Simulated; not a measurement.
# MoN+ (triplet): from Hartree-Fock to the top rungs, def2-TZVPP, part 2 of 2

Gaussian basis; def2-TZVPP, core rule «outside noble gas», up to 5 orbitals frozen. Earlier steps stand in the parts before.

## (5) CCSDT(Q) on ROHF

Contents of in.yaml:

```yaml
crystal:
  periodic: [false, false, false]
  atoms:
    - {symbol: Mo, position_ang: [0.000000, 0.000000, 0.000000]}
    - {symbol: N, position_ang: [0.000000, 0.000000, 1.583400]}
basis:
  gaussian: {orbitals: def2-TZVPP}
total_charge: 1
magnetization: {spin_polarized: false, initial_magnetization: 2}
correlation: {method: ccsdt_q, electrons: outside_noble_gas}
```

Launch:

```sh
$ dft run in.yaml --threads 2 --pin off --events-out ev --progress --plain --max-ram 24576MiB --backend cuda --devices 0, --max-vram 18GiB
```

Output:

```text
Functional definition: HF
  name "HF"
  cite "Fock, Z. Phys. 61, 126 (1930) doi:10.1007/BF01340294"
  parent pbe
  exchange = exact_x
  correlation = 0
1066 factors; integrals over basis functions are off by at most 2.3e-7 eV
mean field evaluation 1: about -3291.6521 eV, gradient 9.2e1 eV
mean field evaluation 2: about -3291.8576 eV, gradient 9.2e1 eV
mean field evaluation 4: about -3308.3025 eV, gradient 2.2e1 eV
mean field evaluation 8: about -3309.4822 eV, gradient 1.6e0 eV
mean field evaluation 16: about -3309.4953 eV, gradient 1.2e-6 eV
mean field evaluation 32: about -3311.3062 eV, gradient 2.2e-6 eV
mean field evaluation 64: about -3309.4953 eV, gradient 1.3e-4 eV
mean field evaluation 96: about -3307.3506 eV, gradient 1.1e1 eV
mean field evaluation 128: about -3311.2900 eV, gradient 7.2e-1 eV
mean field evaluation 160: about -3307.9663 eV, gradient 3.1e-3 eV
mean field evaluation 192: about -3303.2207 eV, gradient 4.8e1 eV
mean field evaluation 224: about -3306.6889 eV, gradient 4.7e0 eV
mean field evaluation 256: about -3304.2248 eV, gradient 2.8e1 eV
mean field evaluation 288: about -3307.9663 eV, gradient 5.2e-2 eV
mean field evaluation 320: about -3305.5766 eV, gradient 3.7e-3 eV
mean field evaluation 352: about -3302.0415 eV, gradient 9.7e-2 eV
mean field evaluation 384: about -3308.1438 eV, gradient 6.7e0 eV
mean field evaluation 416: about -3307.0164 eV, gradient 2.5e0 eV
mean field evaluation 448: about -3306.5280 eV, gradient 2.3e-1 eV
mean field evaluation 480: about -3306.6518 eV, gradient 1.7e-1 eV
mean field evaluation 512: about -3300.4061 eV, gradient 1.2e-2 eV
mean field evaluation 544: about -3301.5675 eV, gradient 5.1e-3 eV
mean field evaluation 576: about -3300.7450 eV, gradient 3.4e1 eV
mean field evaluation 608: about -3308.0181 eV, gradient 1.5e0 eV
mean field evaluation 640: about -3307.6823 eV, gradient 1.0e1 eV
mean field evaluation 672: about -3307.9663 eV, gradient 2.3e-3 eV
mean field evaluation 704: about -3307.1333 eV, gradient 4.4e-1 eV
mean field evaluation 736: about -3306.9180 eV, gradient 1.8e0 eV
mean field evaluation 768: about -3306.8299 eV, gradient 3.9e-4 eV
mean field evaluation 800: about -3303.3599 eV, gradient 9.5e-1 eV
mean field evaluation 832: about -3302.0190 eV, gradient 1.5e-1 eV
mean field evaluation 864: about -3301.9930 eV, gradient 1.4e-1 eV
mean field evaluation 896: about -3302.0401 eV, gradient 1.8e-1 eV
mean field evaluation 928: about -3301.1109 eV, gradient 4.3e0 eV
mean field evaluation 960: about -3303.7873 eV, gradient 3.6e1 eV
mean field evaluation 992: about -3307.9919 eV, gradient 1.3e0 eV
mean field evaluation 1024: about -3307.9621 eV, gradient 2.7e-2 eV
mean field evaluation 1056: about -3307.1033 eV, gradient 1.3e-2 eV
mean field evaluation 1088: about -3307.9638 eV, gradient 4.5e-2 eV
mean field evaluation 1120: about -3306.5363 eV, gradient 2.5e-1 eV
mean field evaluation 1152: about -3306.8236 eV, gradient 7.6e-1 eV
mean field evaluation 1184: about -3303.8196 eV, gradient 4.2e-2 eV
mean field evaluation 1216: about -3308.3963 eV, gradient 3.3e-2 eV
mean field evaluation 1248: about -3306.8249 eV, gradient 1.3e0 eV
mean field evaluation 1280: about -3306.4817 eV, gradient 1.3e0 eV
mean field evaluation 1312: about -3308.3990 eV, gradient 2.4e-1 eV
mean field evaluation 1344: about -3306.6573 eV, gradient 9.5e-2 eV
mean field evaluation 1376: about -3306.6521 eV, gradient 1.1e-1 eV
mean field evaluation 1408: about -3307.5244 eV, gradient 1.1e1 eV
mean field evaluation 1440: about -3307.9602 eV, gradient 7.2e-1 eV
mean field evaluation 1472: about -3307.9561 eV, gradient 8.8e-4 eV
mean field evaluation 1504: about -3307.9663 eV, gradient 1.5e-3 eV
mean field evaluation 1536: about -3306.8115 eV, gradient 1.9e0 eV
mean field evaluation 1568: about -3307.3706 eV, gradient 1.5e1 eV
mean field evaluation 1600: about -3304.6723 eV, gradient 2.5e1 eV
mean field -3311.30619816 eV, -121.6882582983 hartree, gradient 2.6e-6 eV, S^2 2.000000; 15 other end points of the search recorded, 0 dependent functions left out
mean field evaluation 1632: about -3309.5178 eV, gradient 7.3e-1 eV
mean field evaluation 1664: about -3309.6614 eV, gradient 1.0e0 eV
mean field evaluation 1696: about -3171.5530 eV, gradient 1.4e2 eV
mean field evaluation 1728: about -3305.0031 eV, gradient 3.8e1 eV
mean field evaluation 1760: about -3300.9851 eV, gradient 4.2e-2 eV
mean field evaluation 1792: about -3308.7546 eV, gradient 1.4e-2 eV
mean field evaluation 1824: about -3310.4990 eV, gradient 4.0e0 eV
mean field evaluation 1856: about -3309.4809 eV, gradient 5.6e-1 eV
mean field evaluation 1888: about -3309.5749 eV, gradient 9.6e-1 eV
mean field evaluation 1920: about -3309.5789 eV, gradient 9.9e-1 eV
mean field evaluation 1952: about -3304.0798 eV, gradient 2.4e0 eV
mean field evaluation 1984: about -3310.2058 eV, gradient 7.4e0 eV
mean field evaluation 2016: about -3308.2358 eV, gradient 2.6e0 eV
determinant -3311.30619816 eV, -121.6882582983 hartree, with singles and doubles -3321.52774425 eV, -122.0638931889 hartree
determinant -3309.49526597 eV, -121.6217077678 hartree, with singles and doubles -3319.57690162 eV, -121.9922010445 hartree
determinant -3308.40128015 eV, -121.5815045306 hartree, with singles and doubles -3318.12769797 eV, -121.9389437925 hartree
determinant -3308.39631040 eV, -121.5813218956 hartree, with singles and doubles -3318.12629417 eV, -121.9388922040 hartree
determinant -3308.01041038 eV, -121.5671403316 hartree, with singles and doubles -3317.22908056 eV, -121.9059202121 hartree
determinant -3307.96633459 eV, -121.5655205759 hartree, with singles and doubles -3316.89256208 eV, -121.8935533860 hartree
determinant -3307.95611869 eV, -121.5651451485 hartree, with singles and doubles -3316.89563547 eV, -121.8936663309 hartree
unrestricted determinant -3312.23243469 eV, -121.7222968631 hartree, S^2 2.8739
5 core orbitals not correlated: weight in the atoms' cores, before any rotation towards them, 0.979 or more for the frozen orbitals, at most 0.015 for the correlated occupied ones
reference -3311.30619816 eV, -121.6882582983 hartree; 6, 4 occupied and 76, 78 virtual orbitals, 1066 factors
second order -11.24049206 eV of doubles, -0.04324284 eV of singles
cycle   1  -8.95089186 eV  change     2.3e0 eV  update   2.3e-1
cycle   2  -10.29458422 eV  change    -1.3e0 eV  update   1.9e-1
cycle   3  -10.58764259 eV  change   -2.9e-1 eV  update   4.0e-2
cycle   4  -10.78383971 eV  change   -2.0e-1 eV  update   2.3e-2
cycle   5  -10.74180996 eV  change    4.2e-2 eV  update   1.1e-2
cycle   6  -10.74569514 eV  change   -3.9e-3 eV  update   5.8e-3
cycle   7  -10.76190049 eV  change   -1.6e-2 eV  update   3.7e-3
cycle   8  -10.76600839 eV  change   -4.1e-3 eV  update   2.5e-3
cycle   9  -10.76533475 eV  change    6.7e-4 eV  update   1.6e-3
cycle  10  -10.76697351 eV  change   -1.6e-3 eV  update   9.5e-4
cycle  11  -10.76622019 eV  change    7.5e-4 eV  update   5.1e-4
cycle  12  -10.76603321 eV  change    1.9e-4 eV  update   3.1e-4
cycle  13  -10.76612996 eV  change   -9.7e-5 eV  update   1.7e-4
cycle  14  -10.76653693 eV  change   -4.1e-4 eV  update   7.9e-5
cycle  15  -10.76658093 eV  change   -4.4e-5 eV  update   5.1e-5
cycle  16  -10.76650691 eV  change    7.4e-5 eV  update   2.8e-5
cycle  17  -10.76656499 eV  change   -5.8e-5 eV  update   1.9e-5
cycle  18  -10.76655490 eV  change    1.0e-5 eV  update   1.2e-5
cycle  19  -10.76652895 eV  change    2.6e-5 eV  update   7.6e-6
cycle  20  -10.76652822 eV  change    7.3e-7 eV  update   4.3e-6
cycle  21  -10.76652831 eV  change   -9.0e-8 eV  update   2.4e-6
cycle  22  -10.76652742 eV  change    8.9e-7 eV  update   1.4e-6
cycle  23  -10.76652718 eV  change    2.4e-7 eV  update   9.0e-7
perturbative correction -0.10482006 eV, -0.0038520663 hartree
Total energy: -3322.17754540 eV, -122.0877729407 hartree
```

Run time: 32 s. Hardware: 1 × H100 (card shared with other runs) with 2 threads of AMD EPYC 7R13, shared host; peak host memory 0.97 GiB.

From the report: correlation -10.8713 eV; T1 0.040; largest double amplitude 0.06.

## (6) CCSDT(Q) on UHF

Changes to in.yaml since step 5:

```diff
@@ -8,3 +8,3 @@
 total_charge: 1
-magnetization: {spin_polarized: false, initial_magnetization: 2}
+magnetization: {spin_polarized: true, initial_magnetization: 2}
 correlation: {method: ccsdt_q, electrons: outside_noble_gas}
```

Launched as before.

Output:

```text
Functional definition: HF
  name "HF"
  cite "Fock, Z. Phys. 61, 126 (1930) doi:10.1007/BF01340294"
  parent pbe
  exchange = exact_x
  correlation = 0
1066 factors; integrals over basis functions are off by at most 2.3e-7 eV
mean field evaluation 1: about -3292.1853 eV, gradient 6.6e1 eV
mean field evaluation 2: about -3292.3918 eV, gradient 6.6e1 eV
mean field evaluation 4: about -3309.3257 eV, gradient 7.0e0 eV
mean field evaluation 8: about -3309.6380 eV, gradient 1.0e0 eV
mean field evaluation 16: about -3310.2268 eV, gradient 2.3e-3 eV
mean field evaluation 32: about -3312.2324 eV, gradient 9.4e-4 eV
mean field evaluation 64: about -3312.2324 eV, gradient 3.4e-2 eV
mean field evaluation 96: about -3300.6897 eV, gradient 1.4e0 eV
mean field evaluation 128: about -3308.2473 eV, gradient 3.3e0 eV
mean field evaluation 160: about -3309.0469 eV, gradient 2.1e0 eV
mean field evaluation 192: about -3304.1822 eV, gradient 2.9e1 eV
mean field evaluation 224: about -3309.4850 eV, gradient 4.8e-1 eV
mean field evaluation 256: about -3309.4167 eV, gradient 2.5e0 eV
mean field evaluation 288: about -3309.7385 eV, gradient 1.9e0 eV
mean field evaluation 320: about -3307.7608 eV, gradient 4.0e-1 eV
mean field evaluation 352: about -3310.9560 eV, gradient 1.0e1 eV
mean field evaluation 384: about -3307.8695 eV, gradient 1.0e0 eV
mean field evaluation 416: about -3302.1116 eV, gradient 2.3e1 eV
mean field evaluation 448: about -3311.5817 eV, gradient 3.9e0 eV
mean field evaluation 480: about -3303.9438 eV, gradient 2.8e-1 eV
mean field evaluation 512: about -3310.1951 eV, gradient 6.7e-1 eV
mean field evaluation 544: about -3308.1540 eV, gradient 9.1e-1 eV
mean field evaluation 576: about -3307.7577 eV, gradient 9.6e-2 eV
mean field evaluation 608: about -3306.9651 eV, gradient 1.7e0 eV
mean field evaluation 640: about -3308.6858 eV, gradient 9.9e-2 eV
mean field evaluation 672: about -3308.8485 eV, gradient 7.2e-3 eV
mean field evaluation 704: about -3306.8853 eV, gradient 1.9e-1 eV
mean field evaluation 736: about -3305.9161 eV, gradient 6.4e0 eV
mean field evaluation 768: about -3305.0544 eV, gradient 3.0e-1 eV
mean field evaluation 800: about -3301.9294 eV, gradient 2.2e1 eV
mean field evaluation 832: about -3308.2845 eV, gradient 1.2e-1 eV
mean field evaluation 864: about -3308.1282 eV, gradient 1.8e-2 eV
mean field evaluation 896: about -3308.1370 eV, gradient 2.8e-1 eV
mean field evaluation 928: about -3308.6275 eV, gradient 1.1e0 eV
mean field evaluation 960: about -3308.7545 eV, gradient 1.7e-2 eV
mean field evaluation 992: about -3308.3268 eV, gradient 1.3e-1 eV
mean field evaluation 1024: about -3308.3275 eV, gradient 1.1e-3 eV
mean field evaluation 1056: about -3303.6972 eV, gradient 9.2e0 eV
mean field evaluation 1088: about -3304.1272 eV, gradient 3.4e-1 eV
mean field evaluation 1120: about -3304.1836 eV, gradient 2.0e-2 eV
mean field evaluation 1152: about -3304.1309 eV, gradient 4.2e-4 eV
mean field evaluation 1184: about -3304.1289 eV, gradient 3.7e-3 eV
mean field evaluation 1216: about -3303.9290 eV, gradient 3.4e-1 eV
mean field evaluation 1248: about -3303.7745 eV, gradient 9.8e-1 eV
mean field evaluation 1280: about -3303.8101 eV, gradient 1.0e-2 eV
mean field evaluation 1312: about -3301.5959 eV, gradient 3.4e1 eV
mean field evaluation 1344: about -3308.2836 eV, gradient 3.9e-2 eV
mean field evaluation 1376: about -3311.7583 eV, gradient 9.4e0 eV
mean field evaluation 1408: about -3308.0608 eV, gradient 1.3e0 eV
mean field evaluation 1440: about -3310.2239 eV, gradient 9.7e-1 eV
mean field evaluation 1472: about -3307.9774 eV, gradient 8.5e-1 eV
mean field evaluation 1504: about -3308.2291 eV, gradient 3.3e-1 eV
mean field evaluation 1536: about -3308.8483 eV, gradient 3.8e-2 eV
mean field evaluation 1568: about -3305.0457 eV, gradient 4.2e-1 eV
mean field evaluation 1600: about -3303.5015 eV, gradient 2.3e-1 eV
mean field evaluation 1632: about -3305.7741 eV, gradient 1.6e1 eV
mean field evaluation 1664: about -3309.8314 eV, gradient 1.9e0 eV
mean field evaluation 1696: about -3312.2322 eV, gradient 7.2e-2 eV
mean field evaluation 1728: about -3312.2324 eV, gradient 1.9e-3 eV
mean field evaluation 1760: about -3307.5396 eV, gradient 3.9e0 eV
mean field evaluation 1792: about -3310.2056 eV, gradient 8.0e-1 eV
mean field evaluation 1824: about -3310.2268 eV, gradient 1.4e-2 eV
mean field evaluation 1856: about -3308.1437 eV, gradient 9.2e-1 eV
mean field evaluation 1888: about -3307.5663 eV, gradient 3.4e-1 eV
mean field evaluation 1920: about -3308.7546 eV, gradient 4.0e-4 eV
mean field evaluation 1952: about -3308.8483 eV, gradient 1.2e-3 eV
mean field evaluation 1984: about -3308.8485 eV, gradient 1.2e-3 eV
mean field evaluation 2016: about -3307.9201 eV, gradient 3.5e-1 eV
mean field evaluation 2048: about -3308.1304 eV, gradient 1.0e-1 eV
mean field evaluation 2080: about -3307.5778 eV, gradient 3.2e-2 eV
mean field evaluation 2112: about -3308.8482 eV, gradient 3.5e-2 eV
mean field evaluation 2144: about -3307.5779 eV, gradient 1.8e-1 eV
mean field evaluation 2176: about -3307.8770 eV, gradient 9.4e-1 eV
mean field evaluation 2208: about -3308.0924 eV, gradient 9.0e-1 eV
mean field evaluation 2240: about -3308.1790 eV, gradient 3.4e-1 eV
mean field evaluation 2272: about -3308.8485 eV, gradient 3.1e-3 eV
mean field evaluation 2304: about -3310.0696 eV, gradient 8.1e-1 eV
mean field -3312.23243469 eV, -121.7222968631 hartree, gradient 1.8e-6 eV, S^2 2.873934; 18 other end points of the search recorded, 0 dependent functions left out
determinant -3312.23243469 eV, -121.7222968631 hartree, with singles and doubles -3321.44755364 eV, -122.0609462384 hartree
determinant -3310.22683892 eV, -121.6485925779 hartree, with singles and doubles -3319.55900857 eV, -121.9915434872 hartree
determinant -3308.84846073 eV, -121.5979381139 hartree, with singles and doubles -3318.13850745 eV, -121.9393410339 hartree
determinant -3308.84834033 eV, -121.5979336891 hartree, with singles and doubles -3318.14021833 eV, -121.9394039074 hartree
determinant -3308.75455530 eV, -121.5944871530 hartree, with singles and doubles -3316.82886687 eV, -121.8912126301 hartree
determinant -3307.76406579 eV, -121.5580873349 hartree, with singles and doubles -3316.04832504 eV, -121.8625282469 hartree
determinant -3303.92216568 eV, -121.4169001100 hartree, with singles and doubles -3311.19376654 eV, -121.6841265128 hartree
5 core orbitals not correlated: weight in the atoms' cores, before any rotation towards them, 0.965 or more for the frozen orbitals, at most 0.027 for the correlated occupied ones
reference -3312.23243469 eV, -121.7222968631 hartree; 6, 4 occupied and 76, 78 virtual orbitals, 1066 factors
second order -8.55374086 eV of doubles, -0.00000000 eV of singles
cycle   1  -7.97248766 eV  change    5.8e-1 eV  update   1.8e-1
cycle   2  -8.90454283 eV  change   -9.3e-1 eV  update   9.7e-2
cycle   3  -9.82277233 eV  change   -9.2e-1 eV  update   7.0e-2
cycle   4  -9.87036721 eV  change   -4.8e-2 eV  update   3.7e-2
cycle   5  -9.78189908 eV  change    8.8e-2 eV  update   2.3e-2
cycle   6  -9.84458366 eV  change   -6.3e-2 eV  update   1.0e-2
cycle   7  -9.89558979 eV  change   -5.1e-2 eV  update   6.5e-3
cycle   8  -9.88417326 eV  change    1.1e-2 eV  update   3.7e-3
cycle   9  -9.88500023 eV  change   -8.3e-4 eV  update   2.7e-3
cycle  10  -9.89655014 eV  change   -1.2e-2 eV  update   1.5e-3
cycle  11  -9.89274361 eV  change    3.8e-3 eV  update   8.3e-4
cycle  12  -9.89437579 eV  change   -1.6e-3 eV  update   4.0e-4
cycle  13  -9.89431853 eV  change    5.7e-5 eV  update   2.0e-4
cycle  14  -9.89444312 eV  change   -1.2e-4 eV  update   1.1e-4
cycle  15  -9.89446062 eV  change   -1.7e-5 eV  update   7.1e-5
cycle  16  -9.89461338 eV  change   -1.5e-4 eV  update   4.4e-5
cycle  17  -9.89460521 eV  change    8.2e-6 eV  update   2.8e-5
cycle  18  -9.89455505 eV  change    5.0e-5 eV  update   1.8e-5
cycle  19  -9.89453572 eV  change    1.9e-5 eV  update   9.5e-6
cycle  20  -9.89453103 eV  change    4.7e-6 eV  update   5.6e-6
cycle  21  -9.89453596 eV  change   -4.9e-6 eV  update   3.6e-6
cycle  22  -9.89454534 eV  change   -9.4e-6 eV  update   2.4e-6
cycle  23  -9.89454831 eV  change   -3.0e-6 eV  update   1.6e-6
cycle  24  -9.89454939 eV  change   -1.1e-6 eV  update   1.0e-6
cycle  25  -9.89455001 eV  change   -6.2e-7 eV  update   6.6e-7
cycle  26  -9.89454986 eV  change    1.5e-7 eV  update   4.7e-7
cycle  27  -9.89455084 eV  change   -9.7e-7 eV  update   2.8e-7
cycle  28  -9.89455144 eV  change   -6.0e-7 eV  update   1.9e-7
perturbative correction -0.09818280 eV, -0.0036081512 hartree
Total energy: -3322.22516892 eV, -122.0895230728 hartree
```

Wall time 26 s (1 × H100 (card shared with other runs) with 2 threads of AMD EPYC 7R13, shared host); peak host memory 0.93 GiB.

From the report: ⟨S²⟩ of the determinant 2.874 (pure triplet: 2.00); correlation -9.9927 eV; T1 0.100; largest double amplitude 0.07. The determinant is far from a pure spin state, so its energy mixes those of several spin states (harmless only where they are near-degenerate, as at dissociation).

## (7) Misses and costs

No level here is safe as a reference; RCCSDT(Q) serves as a yardstick only. Rows without a time come out of other runs: HF, MP2 and CCSD of CCSD(T), CCSDT of CCSDT(Q).

| method | energy from the lowest ROHF (kcal/mol) | from RCCSDT(Q) (kcal/mol) | time |
| --- | --- | --- | --- |
| ROHF | 0.00 | +250.70 |  |
| UHF | -21.36 | +229.34 |  |
| RMP2 | -260.21 | -9.51 |  |
| UMP2 | -218.61 | +32.09 |  |
| RCCSD | -232.77 | +17.93 |  |
| UCCSD | -235.06 | +15.64 |  |
| RCCSD(T) | -248.80 | +1.90 | 32 s |
| UCCSD(T) | -248.43 | +2.27 | 30 s |
| RCCSDT | -248.28 | +2.42 |  |
| UCCSDT | -249.53 | +1.17 |  |
| RCCSDT(Q) | -250.70 | 0 | 32 s (GPU) |
| UCCSDT(Q) | -251.80 | -1.10 | 26 s (GPU) |

Some runs used a GPU and others CPU threads alone; cost is compared among the CPU runs only.


## (8) Outcome

What follows sums up all 2 parts.

| quantity | value |
| --- | --- |
| RCCSDT(Q) from the ROHF energy | -10.8714 eV |
| RMP2 from RCCSDT(Q) | -9.51 kcal/mol |
| UMP2 from RCCSDT(Q) | +32.09 kcal/mol |
| RCCSD from RCCSDT(Q) | +17.93 kcal/mol |
| RCCSD(T) from RCCSDT(Q) | +1.90 kcal/mol |
| UCCSD(T) from RCCSDT(Q) | +2.27 kcal/mol |
| UCCSDT(Q) from RCCSDT(Q) | -1.10 kcal/mol |
| T1 diagnostic | 0.044 |

In words: RCCSD(T) lands +1.90 kcal/mol from the yardstick (0.8 % of the correlation energy). Warnings: spin contamination.
